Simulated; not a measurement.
**TaN: Sn on a Ta site**

Aim: put Sn on a Ta site into a supercell of TaN (Fm-3m host), relax it, and see where its spin, its levels and any extra charge sit.

Computed with an electronic-structure code (DFT PBE, scalar-relativistic, plane waves, PAW, unless a step's input says otherwise).

### 1 Starting point

The structure is cubic, space group Fm-3m (No. 225). The conventional cell has a = 4.358 Å, b = 4.358 Å, c = 4.358 Å, α = 90.00°, β = 90.00°, γ = 90.00°. Ta (site symmetry m-3m) is surrounded by 6 N at 2.18 Å. Around N (site symmetry m-3m) lie 6 Ta at 2.18 Å.

Structure file:

```cif
data_structure
_symmetry_space_group_name_H-M 'Fm-3m'
_symmetry_Int_Tables_number 225
_cell_length_a 4.3580
_cell_length_b 4.3580
_cell_length_c 4.3580
_cell_angle_alpha 90.000
_cell_angle_beta 90.000
_cell_angle_gamma 90.000
_cell_volume 82.77
loop_
_atom_site_label
_atom_site_type_symbol
_atom_site_symmetry_multiplicity
_atom_site_Wyckoff_symbol
_atom_site_fract_x
_atom_site_fract_y
_atom_site_fract_z
_atom_site_occupancy
Ta1 Ta 4 b 0.00000 0.00000 0.50000 1
N1 N 4 a 0.00000 0.00000 0.00000 1
```

The runs take a perfect supercell of 54 atoms; the defect goes to fractional position (0.167, 0.167, 0.167).

### 2 The perfect supercell

input.yaml reads:

```yaml
crystal:
  lattice:
    - [0.0, 6.537, 6.537]
    - [6.537, 0.0, 6.537]
    - [6.537, 6.537, 0.0]
  atoms:
    - { symbol: Ta, position: [0.166667, 0.166667, 0.166667] }
    - { symbol: Ta, position: [0.166667, 0.166667, 0.5] }
    - { symbol: Ta, position: [0.166667, 0.166667, 0.833333] }
    - { symbol: Ta, position: [0.166667, 0.5, 0.166667] }
    - { symbol: Ta, position: [0.166667, 0.5, 0.5] }
    - { symbol: Ta, position: [0.166667, 0.5, 0.833333] }
    - { symbol: Ta, position: [0.166667, 0.833333, 0.166667] }
    - { symbol: Ta, position: [0.166667, 0.833333, 0.5] }
    - { symbol: Ta, position: [0.166667, 0.833333, 0.833333] }
    - { symbol: Ta, position: [0.5, 0.166667, 0.166667] }
    - { symbol: Ta, position: [0.5, 0.166667, 0.5] }
    - { symbol: Ta, position: [0.5, 0.166667, 0.833333] }
    - { symbol: Ta, position: [0.5, 0.5, 0.166667] }
    - { symbol: Ta, position: [0.5, 0.5, 0.5] }
    - { symbol: Ta, position: [0.5, 0.5, 0.833333] }
    - { symbol: Ta, position: [0.5, 0.833333, 0.166667] }
    - { symbol: Ta, position: [0.5, 0.833333, 0.5] }
    - { symbol: Ta, position: [0.5, 0.833333, 0.833333] }
    - { symbol: Ta, position: [0.833333, 0.166667, 0.166667] }
    - { symbol: Ta, position: [0.833333, 0.166667, 0.5] }
    - { symbol: Ta, position: [0.833333, 0.166667, 0.833333] }
    - { symbol: Ta, position: [0.833333, 0.5, 0.166667] }
    - { symbol: Ta, position: [0.833333, 0.5, 0.5] }
    - { symbol: Ta, position: [0.833333, 0.5, 0.833333] }
    - { symbol: Ta, position: [0.833333, 0.833333, 0.166667] }
    - { symbol: Ta, position: [0.833333, 0.833333, 0.5] }
    - { symbol: Ta, position: [0.833333, 0.833333, 0.833333] }
    - { symbol: "N", position: [0.0, 0.0, 0.0] }
    - { symbol: "N", position: [0.0, 0.0, 0.333333] }
    - { symbol: "N", position: [0.0, 0.0, 0.666667] }
    - { symbol: "N", position: [0.0, 0.333333, 0.0] }
    - { symbol: "N", position: [0.0, 0.333333, 0.333333] }
    - { symbol: "N", position: [0.0, 0.333333, 0.666667] }
    - { symbol: "N", position: [0.0, 0.666667, 0.0] }
    - { symbol: "N", position: [0.0, 0.666667, 0.333333] }
    - { symbol: "N", position: [0.0, 0.666667, 0.666667] }
    - { symbol: "N", position: [0.333333, 0.0, 0.0] }
    - { symbol: "N", position: [0.333333, 0.0, 0.333333] }
    - { symbol: "N", position: [0.333333, 0.0, 0.666667] }
    - { symbol: "N", position: [0.333333, 0.333333, 0.0] }
    - { symbol: "N", position: [0.333333, 0.333333, 0.333333] }
    - { symbol: "N", position: [0.333333, 0.333333, 0.666667] }
    - { symbol: "N", position: [0.333333, 0.666667, 0.0] }
    - { symbol: "N", position: [0.333333, 0.666667, 0.333333] }
    - { symbol: "N", position: [0.333333, 0.666667, 0.666667] }
    - { symbol: "N", position: [0.666667, 0.0, 0.0] }
    - { symbol: "N", position: [0.666667, 0.0, 0.333333] }
    - { symbol: "N", position: [0.666667, 0.0, 0.666667] }
    - { symbol: "N", position: [0.666667, 0.333333, 0.0] }
    - { symbol: "N", position: [0.666667, 0.333333, 0.333333] }
    - { symbol: "N", position: [0.666667, 0.333333, 0.666667] }
    - { symbol: "N", position: [0.666667, 0.666667, 0.0] }
    - { symbol: "N", position: [0.666667, 0.666667, 0.333333] }
    - { symbol: "N", position: [0.666667, 0.666667, 0.666667] }
basis:
  ecutwfc: 420
  fft_grid_basis: typed
kpoints:
  mp_grid: { grid: [2, 2, 2] }
hamiltonian:
  xc: pbe
  pseudopotentials: { kind: paw }
scf:
  occupations: { method: gaussian, width: 0.05 }
output:
  forces: true
  stress: false
  eigenvalues: true
  bader: false
  write_density: true
  volumetric_format: npy
```

The run is started by

```bash
> dft run input.yaml --threads 8 --pin off --max-ram 16384MiB --backend cpu --events-out ev --progress --plain --runs-dir out
```

Log (excerpt; [...] marks lines left out):

```text
Warning: the atoms were moved onto the symmetric positions of the space group found under crystal.symmetry.tolerance 1.0e-5 (fractional; no operation is sought that the atoms, as they stand in a round, miss by more than twice it, and no atom is moved by as much as it), and the run uses [...]
Warning: RAYON_NUM_THREADS=8 ignored (pool sized by the plan → 8); use --threads N
[...]
Pseudopotentials: kind: paw
Pseudopotential: Ta, paw, valence charge 13, recommended cutoff 420 eV (normal), Ta.paw
Pseudopotential: N, paw, valence charge 5, recommended cutoff 420 eV (normal), N.paw
Functional definition: PBE
[...]
Crystal: 54 atoms, lattice volume = 558.683 Å³
Basis set: ecut = 420 eV, 10969 PW (Γ), exchange–correlation on 128×128×128 points (8 copies of the dense FFT grid, shifted against one another)
[...]
SCF iter   6: F=-278581.066665 eV  HF=-278581.066665 eV  |F-HF|=3.11e-8  |Δ(HF+E_count)|=   8.92e-8  Δρ=3.36e-6  dr2=3.99e-8  ethr=2.06e-11  ⟨swp⟩=9.3  Hψ=3150  notcnv=0
[...]
SCF converged after 6 iterations
Free energy (F): -278581.066665 eV
[...]
E sigma→0 (E₀):  -278581.036854 eV
Entropy (-TS):   -0.059623 eV (-1.104 meV/atom)
Fermi energy:    22.418574 eV
[...]
--- Forces (eV/Å), atoms counted from 1 ---
  atom   1  Ta     0.00000000    -0.00000000    -0.00000000
  atom   2  Ta     0.00000000    -0.00000000    -0.00000000
  atom   3  Ta     0.00000000    -0.00000000     0.00000000
  atom   4  Ta     0.00000000     0.00000000     0.00000000
  atom   5  Ta     0.00000000     0.00000000     0.00000000
  atom   6  Ta     0.00000000     0.00000000     0.00000000
  atom   7  Ta     0.00000000     0.00000000    -0.00000000
  atom   8  Ta     0.00000000     0.00000000     0.00000000
[...]
--- Band table (eV) ---
[...]
```

It took 4.6 s on 8 threads of Arm Neoverse V1, shared host; peak memory 2.5 GiB.

### 3 Relaxing the defect cell

Atoms within 3.2 Å of the site are nudged at random by about 0.03 Å, and the nearest get small starting moments, so that symmetry and spin can break.

input.yaml reads:

```yaml
crystal:
  lattice:
    - [0.0, 6.537, 6.537]
    - [6.537, 0.0, 6.537]
    - [6.537, 6.537, 0.0]
  atoms:
    - { symbol: Sn, position: [0.1660327115, 0.1731420962, 0.165869077], spin: 0.5 }
    - { symbol: Ta, position: [0.1652019546, 0.1702214913, 0.4965478674] }
    - { symbol: Ta, position: [0.1686368518, 0.1618137451, 0.8374371757] }
    - { symbol: Ta, position: [0.1694993461, 0.5029135056, 0.163887111] }
    - { symbol: Ta, position: [0.166667, 0.5, 0.5] }
    - { symbol: Ta, position: [0.1656315543, 0.4934652165, 0.8334757669] }
    - { symbol: Ta, position: [0.1644974375, 0.8309285272, 0.1657745529] }
    - { symbol: Ta, position: [0.1758389038, 0.8295287707, 0.4980020218] }
    - { symbol: Ta, position: [0.166667, 0.833333, 0.833333] }
    - { symbol: Ta, position: [0.5035756739, 0.1581776858, 0.1660381724] }
    - { symbol: Ta, position: [0.5, 0.166667, 0.5] }
    - { symbol: Ta, position: [0.4926359702, 0.1656400537, 0.8369666465] }
    - { symbol: Ta, position: [0.5, 0.5, 0.166667] }
    - { symbol: Ta, position: [0.5, 0.5, 0.5] }
    - { symbol: Ta, position: [0.5, 0.5, 0.833333] }
    - { symbol: Ta, position: [0.4919626272, 0.8384390349, 0.1672922944] }
    - { symbol: Ta, position: [0.5, 0.833333, 0.5] }
    - { symbol: Ta, position: [0.5, 0.833333, 0.833333] }
    - { symbol: Ta, position: [0.8392939283, 0.1570583764, 0.1675781144] }
    - { symbol: Ta, position: [0.8292373371, 0.1677052976, 0.5036314846] }
    - { symbol: Ta, position: [0.833333, 0.166667, 0.833333] }
    - { symbol: Ta, position: [0.8345786682, 0.499158704, 0.1656648986] }
    - { symbol: Ta, position: [0.833333, 0.5, 0.5] }
    - { symbol: Ta, position: [0.833333, 0.5, 0.833333] }
    - { symbol: Ta, position: [0.833333, 0.833333, 0.166667] }
    - { symbol: Ta, position: [0.833333, 0.833333, 0.5] }
    - { symbol: Ta, position: [0.833333, 0.833333, 0.833333] }
    - { symbol: "N", position: [0.0, 0.0, 0.0] }
    - { symbol: "N", position: [-0.0008901073, -0.0023205039, 0.3389298292], spin: 0.5 }
    - { symbol: "N", position: [0.0, 0.0, 0.666667] }
    - { symbol: "N", position: [0.0026981081, 0.3314063526, -0.0039840229], spin: 0.5 }
    - { symbol: "N", position: [-0.0007204956, 0.3292454006, 0.3409559237], spin: 0.5 }
    - { symbol: "N", position: [0.0, 0.333333, 0.666667] }
    - { symbol: "N", position: [0.0, 0.666667, 0.0] }
    - { symbol: "N", position: [0.0, 0.666667, 0.333333] }
    - { symbol: "N", position: [0.0, 0.666667, 0.666667] }
    - { symbol: "N", position: [0.3377308258, -0.0092118426, 0.0013771014], spin: 0.5 }
    - { symbol: "N", position: [0.3297640164, -0.0019366724, 0.3387659735], spin: 0.5 }
    - { symbol: "N", position: [0.333333, 0.0, 0.666667] }
    - { symbol: "N", position: [0.3239969609, 0.3314050661, 0.005105798], spin: 0.5 }
    - { symbol: "N", position: [0.333333, 0.333333, 0.333333] }
    - { symbol: "N", position: [0.333333, 0.333333, 0.666667] }
    - { symbol: "N", position: [0.333333, 0.666667, 0.0] }
    - { symbol: "N", position: [0.333333, 0.666667, 0.333333] }
    - { symbol: "N", position: [0.333333, 0.666667, 0.666667] }
    - { symbol: "N", position: [0.666667, 0.0, 0.0] }
    - { symbol: "N", position: [0.666667, 0.0, 0.333333] }
    - { symbol: "N", position: [0.666667, 0.0, 0.666667] }
    - { symbol: "N", position: [0.666667, 0.333333, 0.0] }
    - { symbol: "N", position: [0.666667, 0.333333, 0.333333] }
    - { symbol: "N", position: [0.666667, 0.333333, 0.666667] }
    - { symbol: "N", position: [0.666667, 0.666667, 0.0] }
    - { symbol: "N", position: [0.666667, 0.666667, 0.333333] }
    - { symbol: "N", position: [0.666667, 0.666667, 0.666667] }
magnetization:
  spin_polarized: true
basis:
  ecutwfc: 420
  fft_grid_basis: typed
kpoints:
  mp_grid: { grid: [2, 2, 2] }
hamiltonian:
  xc: pbe
  pseudopotentials: { kind: paw }
scf:
  occupations: { method: gaussian, width: 0.05 }
output:
  forces: true
  stress: false
  eigenvalues: false
  bader: false
  write_density: false
  volumetric_format: npy
  populations: true
relax:
  adjacent_minimum: "off"
  max_steps: 30
  f_tol: 0.05
```

The run is started by

```bash
> dft run input.yaml --threads 8 --pin off --max-ram 16384MiB --backend cpu --events-out ev --progress --plain --runs-dir out
```

Log:

```text
settings of this run that can trade accuracy for cost: output.eigenvalues: false. Do not mix this run's numbers with those of runs without the same settings; the input reference describes each key
Warning: RAYON_NUM_THREADS=8 ignored (pool sized by the plan → 8); use --threads N
Engine: dft, aarch64-unknown-linux-gnu
[... 1 set-up line as earlier in the session ...]
Pseudopotential: Sn, paw, valence charge 14, recommended cutoff 420 eV (normal), Sn.paw
[... 3 set-up lines as earlier in the session ...]
  parameter kappa = 0.804
  parameter beta = 0.06672455060314922
  exchange = pbe_x(kappa = kappa, mu = beta*pi^2/3)
  correlation = pbe_c(beta = beta)
Crystal: 54 atoms, lattice volume = 558.683 Å³
Basis set: ecut = 420 eV, 10969 PW (Γ), exchange–correlation on 128×128×128 points (8 copies of the dense FFT grid, shifted against one another)
Bands: 300, of which v1, the nominal top of the filled ones, is band 244 counted from 1 (243 counted from 0)
Symmetry: 1 space group operations
Space group: P1 (ITA 1), of the structure as read, at distance tolerance 8.2e-5 Å
Magnetic group: BNS 1.1 (UNI 1), of the structure as read, at distance tolerance 8.2e-5 Å
k-points: 8
Non-local potential: Sn, projectors of the file, l = 0: 2, l = 1: 2, l = 2: 2, l = 3: 2
Non-local potential: Ta, projectors of the file, l = 0: 3, l = 1: 2, l = 2: 2, l = 3: 1
Non-local potential: N, projectors of the file, l = 0: 2, l = 1: 2, l = 2: 1
PAW form: soft (Blöchl's): semilocal exchange-correlation on the pseudo side does not see the compensation charge
PAW one-centre angular grid: Sn, 590 points (default); XC on 64 Gauss nodes
PAW one-centre angular grid: Ta, 590 points (default); XC on 64 Gauss nodes
PAW one-centre angular grid: N, 110 points (default); XC on 64 Gauss nodes
Initial density: superposition of atomic densities (chi_scale 0.1, normalization cell, long waves kept (reshape's long-wave potential 0.22 eV rms))
Starting moments: Σ|m| = 3.5 μB on 7 of 54 sites
Initial wavefunctions: pseudopotential atomic-orbital guess
Functional: x = pbe(κ = 0.804, μ = 0.2195149727645171), c = pbe(β = 0.06672455060314922)
SCF iter   1: F=—  HF=-274655.271033 eV  |F-HF|=—  |Δ(HF+E_count)|=         —  Δρ=3.69e-2 (↑3.69e-2 ↓3.12e-2)  dr2=7.67e1  dr2_m=4.75e-1  M=0.958 μB ∫|m|=1.082 μB  β_m=0.30  ethr=3.10e-3  ⟨swp⟩=5.9  Hψ=18031  notcnv=0  defer=186
Mixer restart at iter 1: flushing history
preconditioner: auto → Kerker (q_TF=auto, 2.667 Å⁻¹)  [metal: Δε(μ)=0.012 eV  Ē_g=10.470 eV  σ=0.050 eV  W_gap=0.14  n_scr=168 (ndim 8)  ℏωp=26.2 eV  f_vac=0.000  D(μ)=38.23/eV (n_scr^D=410)]
spin=Collinear: Kerker preconditioning applied to the charge; magnetization (m = ρ↑ − ρ↓) channel mixes plain (no charge-response kernel on spin).
SCF iter   2: F=—  HF=-274655.530428 eV  |F-HF|=—  |Δ(HF+E_count)|=   2.59e-1  Δρ=2.30e-2 (↑2.30e-2 ↓2.09e-2)  dr2=3.40e1  dr2_m=2.98e-1  M=0.603 μB ∫|m|=0.737 μB  β_m=0.53  ethr=3.10e-3  ⟨swp⟩=2.4  Hψ=7060  notcnv=0  defer=675
SCF iter   3: F=—  HF=-274665.856234 eV  |F-HF|=—  |Δ(HF+E_count)|=    1.03e1  Δρ=9.99e-3 (↑8.26e-3 ↓9.99e-3)  dr2=3.24e0  dr2_m=3.81e-2  M=0.134 μB ∫|m|=0.238 μB  β_m=0.72  ethr=3.10e-3  ⟨swp⟩=3.6  Hψ=7244  notcnv=0  defer=750
SCF iter   4: F=—  HF=-274666.795474 eV  |F-HF|=—  |Δ(HF+E_count)|=   9.39e-1  Δρ=2.63e-3 (↑2.63e-3 ↓2.49e-3)  dr2=1.84e-1  dr2_m=2.15e-4  M=0.019 μB ∫|m|=0.053 μB  β_m=0.75  ethr=6.65e-4  ⟨swp⟩=3.7  Hψ=8708  notcnv=0  defer=665
SCF iter   5: F=—  HF=-274666.835039 eV  |F-HF|=—  |Δ(HF+E_count)|=         —  Δρ=1.10e-3 (↑1.10e-3 ↓1.03e-3)  dr2=2.58e-2  dr2_m=3.02e-5  M=0.010 μB ∫|m|=0.026 μB  β_m=0.75  ethr=3.77e-5  ⟨swp⟩=2.0  Hψ=7098  notcnv=0  defer=665
Mixer restart at iter 5: flushing history
[... 128 lines left out ...]
    - { symbol: N, position: [0.020634712651134306, 0.0011954647736368822, -0.019177785308922418] }
    - { symbol: N, position: [0.0034675692014034558, 0.0002043367240350839, 0.33595226337960676] }
    - { symbol: N, position: [-0.015179182064193886, 0.007815315100710207, 0.6683640747187319] }
    - { symbol: N, position: [-0.000720302863261274, 0.32799712667204184, 0.002391498472087167] }
    - { symbol: N, position: [0.012626765551294106, 0.3351630308974207, 0.31391452821769017] }
    - { symbol: N, position: [-0.012824102164718992, 0.3295639307092255, 0.689549159586565] }
    - { symbol: N, position: [-0.008138737460837542, 0.6621477157157856, 0.0279419081248648] }
    - { symbol: N, position: [-0.0175554959514847, 0.6685184552565406, 0.3364601358955072] }
    - { symbol: N, position: [0.016524765539512598, 0.6687699309774982, 0.63891289116175] }
    - { symbol: N, position: [0.3326452608524655, -0.008046746481015055, 0.008542653190099725] }
    - { symbol: N, position: [0.32859090544380937, 0.01632643820459123, 0.3236961812321226] }
    - { symbol: N, position: [0.3275987061539425, -0.011600014653122104, 0.6689784579381232] }
    - { symbol: N, position: [0.32693522774856476, 0.3297676721435929, -0.0006969137018928984] }
    - { symbol: N, position: [0.35257380881508577, 0.3064192707609444, 0.3393862508794657] }
    - { symbol: N, position: [0.32608871464815775, 0.3620943041127051, 0.656146755634779] }
    - { symbol: N, position: [0.33311021646230765, 0.6889433242756919, -0.01879602529520985] }
    - { symbol: N, position: [0.3224055208004901, 0.6659986579965428, 0.34158558009162004] }
    - { symbol: N, position: [0.35144144008748424, 0.6424400043601372, 0.6735126032806604] }
    - { symbol: N, position: [0.6621966216093422, -0.012277593706055967, -0.009548455037872272] }
    - { symbol: N, position: [0.6465366059901094, 0.0018362442428002668, 0.3514740578827051] }
    - { symbol: N, position: [0.6932724207892254, -0.004491298028391044, 0.6643465371597289] }
    - { symbol: N, position: [0.6808119351099141, 0.3424515643340357, 0.0016080856466687] }
    - { symbol: N, position: [0.6602363853415973, 0.32392372630811145, 0.32640535562816897] }
    - { symbol: N, position: [0.655568236329922, 0.33848037613263043, 0.6817398038653786] }
    - { symbol: N, position: [0.6495070740698439, 0.6718535028803632, 0.005159154354195339] }
    - { symbol: N, position: [0.68669665211473, 0.6702257415866804, 0.3348856145961995] }
    - { symbol: N, position: [0.6624859328985775, 0.6589223160033542, 0.6651393163004325] }
--- Löwdin populations: 54 sites ---
  site symbol       q [e]    m [muB]
     0     Sn     12.6636     0.0000
     1     Ta     12.2346    -0.0000
     2     Ta     12.1997     0.0000
     3     Ta     12.2696    -0.0000
     4     Ta     12.2405    -0.0000
     5     Ta     12.2233     0.0000
     6     Ta     12.1711    -0.0000
     7     Ta     12.2313    -0.0000
     8     Ta     12.2258    -0.0000
     9     Ta     12.2606    -0.0000
    10     Ta     12.2616     0.0000
    11     Ta     12.2133     0.0000
    12     Ta     12.2139     0.0000
    13     Ta     12.2489    -0.0000
    14     Ta     12.1652     0.0000
    15     Ta     12.2160    -0.0000
    16     Ta     12.1788     0.0000
    17     Ta     12.2375     0.0000
    18     Ta     12.1919    -0.0000
    19     Ta     12.2402    -0.0000
    20     Ta     12.2082     0.0000
    21     Ta     12.2214    -0.0000
    22     Ta     12.2051    -0.0000
    23     Ta     12.2312     0.0000
    24     Ta     12.2590     0.0000
    25     Ta     12.2005     0.0000
    26     Ta     12.2570     0.0000
    27      N      5.7131     0.0000
    28      N      5.8380    -0.0000
    29      N      5.7116    -0.0000
    30      N      5.8340     0.0000
    31      N      5.7744    -0.0000
    32      N      5.6942     0.0000
    33      N      5.7025     0.0000
    34      N      5.6865    -0.0000
    35      N      5.6731     0.0000
    36      N      5.8271     0.0000
    37      N      5.7906    -0.0000
    38      N      5.6865    -0.0000
    39      N      5.8064     0.0000
    40      N      5.6912     0.0000
    41      N      5.7036     0.0000
    42      N      5.6834     0.0000
    43      N      5.7121     0.0000
    44      N      5.6790     0.0000
    45      N      5.7131     0.0000
    46      N      5.6854    -0.0000
    47      N      5.6636    -0.0000
    48      N      5.6778     0.0000
    49      N      5.7226     0.0000
    50      N      5.6895     0.0000
    51      N      5.6903     0.0000
    52      N      5.6723    -0.0000
    53      N      5.7284    -0.0000
  spilling = 0.004271 (of n_electrons = 487.000000)
settings of this run that can trade accuracy for cost: output.eigenvalues: false. Do not mix this run's numbers with those of runs without the same settings; the input reference describes each key
```

Wall time 7.8 min (8 threads of Arm Neoverse V1, shared host); peak memory 6.4 GiB.

```tsv
step	energy from step 1 (eV)	largest force component (eV/Å)
1	0.000	1.648
2	-1.164	1.213
3	-1.934	2.097
4	-2.771	1.102
5	-3.493	0.910
6	-4.224	0.575
7	-4.313	0.569
8	-4.384	0.132
9	-4.303	0.406
10	-4.400	0.053
11	-4.397	0.161
12	-4.405	0.043
```

[end of part 1 of 3]
